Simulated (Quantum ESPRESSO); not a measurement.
**TeAs under changes of volume**

One of the cells (26.136 Å³/atom); the others are scaled copies at fixed shape and fractional positions:

```
Te As
1.0
     0.00000    2.96767    2.96767
     2.96767    0.00000    2.96767
     2.96767    2.96767    0.00000
Te As
1 1
Cartesian
  2.9677 2.9677 2.9677
  0.0000 0.0000 0.0000
```

The cell comes from a database or a generator and needn't be the stable form of this composition.

```yaml
Program: Quantum ESPRESSO 7.5
Functional: r2SCAN
Potentials_or_basis: SG15 PBE 1.2
Cutoff: 952 eV
Density_cutoff: 3810 eV
k_mesh: 6 × 6 × 6
Occupations: fermi-dirac, width 0.05 eV
Spin: no spin polarisation
```

```tsv
volume (Å³/atom)	energy over the lowest point (meV/atom)	pressure (GPa)
24.568	9.59	3.1
25.091	?	?
25.614	0.00	0.0
26.136	2.52	-1.4
26.659	9.20	-2.5
27.182	19.52	-3.5
27.705	32.97	-4.4
```

**Question.** What does the run at 25.091 Å³/atom give?

**Answer.** Energy over the lowest point 2.16 meV/atom; pressure 1.5 GPa.

Worked out: A Birch-Murnaghan fit of order 3 (a polynomial in V^(-2/3)) to the other rows has its minimum at 25.58 Å³/atom with B0 = V·E''(V) = 71 GPa and B' = 5.3. It gives 2.12 meV/atom at 25.091 Å³/atom, against the run's 2.16, and -dE/dV = 1.4 GPa, against 1.5.

Energies are extrapolated to zero smearing.

Caveats: the potentials were made for another functional, which shifts forces and pressure.

Run times: 7 timed runs behind this (r2SCAN single point; inputs of 2 atoms) needed 4.1 to 5.7 min of wall time each (median 4.8 min), on 2 MPI ranks of AMD EPYC 7R43 (Zen 3). Launch command: `OMP_NUM_THREADS=1 mpirun -n 2 pw.x -nk 2 -in pw.in > pw.out`. The hosts were shared with other jobs, which can slow a run.
